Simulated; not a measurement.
# Cu (P6_3/mmc): phonon calculation by linear response in Python

Wanted for Cu (P6_3/mmc): a phonon calculation by linear response.

Program: the Python package of the program. Level of theory: DFT PBEsol, plane waves, PAW. These are calculated values, not measurements.

## 1. Starting point

Symmetry: P6_3/mmc, No. 194, hexagonal system. The conventional cell has a = 2.531 Å, b = 2.531 Å, c = 8.262 Å, α = 90.00°, β = 90.00°, γ = 120.00°. Cu (site symmetry -3m) is surrounded by 12 Cu at 2.53 Å. Cu (site symmetry -6m2) has 12 Cu at 2.53 Å as nearest neighbours.

Input file cu.xyz:

```xyz
4
Lattice="2.53076403 0.0 0.0 -1.26538201 2.19170594 0.0 0.0 0.0 8.26181508" Properties=species:S:1:pos:R:3 pbc="T T T"
Cu    0.00000000    0.00000000    0.00000000
Cu   -0.00000001    1.46113730    2.06545377
Cu    0.00000000    0.00000000    4.13090754
Cu    1.26538203    0.73056864    6.19636131
```

## 2. The script

File dfpt_cu.py:

```python
"""Zone-centre and zone-boundary phonons of Cu by linear response."""

from pathlib import Path

import dft
import numpy as np

OCCUPATIONS = "fermi_dirac"
CUTOFF = 510
KGRID = (14, 14, 4)

structure = dft.Crystal.from_extxyz("cu.xyz")

setup = (
    structure.calculation()
    .functional(dft.Functional.PBESOL)
    .occupations(OCCUPATIONS)
    .basis(CUTOFF)
    .kpoints(*KGRID)
    .phonons("dfpt", points=[(0, 0, 0), (0, 0, 0.5)])
)
result = setup.run(runs_dir="runs")
ph = result.phonons

for q in ph.qpoints:
    thz = np.asarray(q.omega_inv_cm) / 33.35641
    print("q = ({:.2f}, {:.2f}, {:.2f})".format(*q.q_frac), np.round(thz, 2) + 0.0, "THz")
```

## 3. The calls as engine input

The engine receives this input:

```yaml
crystal:
  lattice:
    - [2.53076403, 0.0, 0.0]
    - [-1.26538201, 2.19170594, 0.0]
    - [0.0, 0.0, 8.26181508]
  atoms:
    - { symbol: Cu, position: [0.0, 0.0, 0.0] }
    - { symbol: Cu, position: [0.3333333295857175, 0.6666666697084374, 0.25] }
    - { symbol: Cu, position: [0.0, 0.0, 0.5] }
    - { symbol: Cu, position: [0.6666666704142826, 0.33333333029156276, 0.75] }
basis:
  ecutwfc: 510.0
kpoints:
  mp_grid:
    grid: [14, 14, 4]
hamiltonian:
  xc: pbesol
scf:
  occupations:
    method: fermi_dirac
phonons:
  method: dfpt
  qpoints:
    - [0.0, 0.0, 0.0]
    - [0.0, 0.0, 0.5]
```

## 4. The run

Launch:

```console
$ python dfpt_cu.py
```

The program printed:

```text
q = (0.00, 0.00, 0.00) [0.   0.   0.   2.47 2.47 2.54 2.54 3.37 3.37 5.62 5.7  7.68] THz
q = (0.00, 0.00, 0.50) [1.35 1.35 1.35 1.35 3.18 3.18 3.23 3.23 3.23 3.23 7.17 7.17] THz
```

Wall time 7.1 min (1 thread of Arm Neoverse V1, shared host); peak memory 1.8 GiB.

## 5. What the engine kept of the run

From the engine's report, whether the script printed it or not:

```tsv
item	value
SCF cycles in all	10
k-points solved	72
plane waves	1207
bands	46
valence electrons	76
free energy (eV)	-26355.09573
Fermi level (eV)	17.191
lowest empty less highest filled level on the mesh, by band count (eV)	-4.598
```

## 6. The modes

Frequencies in cm⁻¹ (negative: imaginary):

| q | frequencies |
| --- | --- |
| 0.000 0.000 0.000 | 0 0 0 82 82 85 85 113 113 187 190 256 |
| 0.000 0.000 0.500 | 45 45 45 45 106 106 108 108 108 108 239 239 |

## 7. What came out

```
                       quantity                                value
                    free energy  -26355.0957 eV (-6588.7739 eV/atom)
                gap on the mesh                                 none
              highest frequency                             256 cm⁻¹
imaginary modes at these points                                 none
```

**Reading.** All modes computed here are real. The highest lies at 256 cm⁻¹ (7.7 THz). Filled and empty levels meet on the mesh: no gap at this level. Spin is left out of this run. The cell isn't relaxed first, so the values belong to this volume. This isn't the structure that Cu takes at ambient conditions. The structure is taken as given; imaginary modes can come from an unrelaxed or unstable start. Phonons of metals also depend on mesh and smearing. Whether this is the phase that is stable at ambient conditions was not tested.
